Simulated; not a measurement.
**SbPbBrO2: guest atoms put in**

The task, for SbPbBrO2: relax the crystal, put Li on empty sites and find the uptake energy and the swelling and test it as a host for Zn.

Method: DFT r2SCAN, scalar-relativistic, plane waves, PAW.

### 1 The system as given

Symmetry: Cmcm, No. 63, orthorhombic system. The conventional cell has a = 5.757 Å, b = 12.923 Å, c = 5.570 Å, α = 90.00°, β = 90.00°, γ = 90.00°. Around Sb (site symmetry m2m) lie 4 O at 2.14 Å. Around Pb (site symmetry m2m) lie 4 O at 2.56 Å and 4 Br at 3.27 to 3.42 Å. Br (site symmetry m2m) is surrounded by 4 Pb at 3.27 to 3.42 Å and 4 Sb at 3.62 to 3.63 Å. O (site symmetry 2) has 2 Sb at 2.14 Å and 2 Pb at 2.56 Å as nearest neighbours.

Coordinates:

```
CELL_PARAMETERS angstrom
2.87862 -6.46141 0.00000
2.87862 6.46141 0.00000
0.00000 0.00000 5.56988
ATOMIC_POSITIONS crystal
Sb 0.92462 0.07538 0.75000
Sb 0.07538 0.92462 0.25000
Pb 0.61228 0.38772 0.75000
Pb 0.38772 0.61228 0.25000
Br 0.25511 0.74489 0.75000
Br 0.74489 0.25511 0.25000
O 0.22498 0.22498 0.50000
O 0.77502 0.77502 0.50000
O 0.77502 0.77502 0.00000
O 0.22498 0.22498 0.00000
```

The structure comes from the Materials Project (structure only).

### 2 Probe: one point at the start

The input, input.yaml:

```yaml
crystal:
  lattice:
    - [2.878616, -6.461406, 0.0]
    - [2.878616, 6.461406, 0.0]
    - [0.0, 0.0, 5.569879]
  atoms:
    - { symbol: Sb, position: [0.924622, 0.075378, 0.75] }
    - { symbol: Sb, position: [0.075378, 0.924622, 0.25] }
    - { symbol: Pb, position: [0.61228, 0.38772, 0.75] }
    - { symbol: Pb, position: [0.38772, 0.61228, 0.25] }
    - { symbol: Br, position: [0.255106, 0.744894, 0.75] }
    - { symbol: Br, position: [0.744894, 0.255106, 0.25] }
    - { symbol: O, position: [0.224975, 0.224975, 0.5] }
    - { symbol: O, position: [0.775025, 0.775025, 0.5] }
    - { symbol: O, position: [0.775025, 0.775025, 0.0] }
    - { symbol: O, position: [0.224975, 0.224975, 0.0] }
basis:
  ecutwfc: 500
kpoints:
  mp_grid: { grid: [4, 4, 4] }
hamiltonian:
  xc: r2scan
scf:
  occupations: { method: gaussian, width: 0.1 }
output:
  forces: true
  stress: true
  eigenvalues: true
```

Command:

```bash
> dft run input.yaml --threads 2 --pin off --max-ram 5120MiB --backend cpu --events-out ev --progress --plain --runs-dir out
```

Output (excerpt; [...] marks lines left out):

```text
[...]
SCF converged after 7 iterations
Free energy (F): -44703.065299 eV
[...]
E sigma→0 (E₀):  -44703.065299 eV
Fermi energy:    8.055720 eV
[...]
--- Forces (eV/Å), atoms counted from 1 ---
  atom   1  Sb    -0.00000000    -0.57095069    -0.00000000
  atom   2  Sb     0.00000000     0.57095069     0.00000000
  atom   3  Pb     0.00000000     0.26880898     0.00000000
  atom   4  Pb    -0.00000000    -0.26880898    -0.00000000
  atom   5  Br    -0.00000000    -0.03207892    -0.00000000
  atom   6  Br     0.00000000     0.03207892     0.00000000
  atom   7  O     -0.22959756     0.00000000    -0.00000000
  atom   8  O      0.22959756     0.00000000     0.00000000
[...]
--- Stress (GPa, compression-positive) ---
       -2.897207       0.000000      -0.000000
        0.000000      -1.866540       0.000000
       -0.000000       0.000000      -3.106348
  P = ⅓ Tr σ = -2.6234 GPa (-26.234 kbar)
--- Band table (eV; the first three rows and the last of 21) ---
[...]
```

It took 17 s on 2 threads of Arm Neoverse V2, shared host; peak memory 1.2 GiB.

The probe gives pressure -2.6 GPa, largest force 0.57 eV/Å, gap on this mesh 2.32 eV.

[end of part 1 of 3]
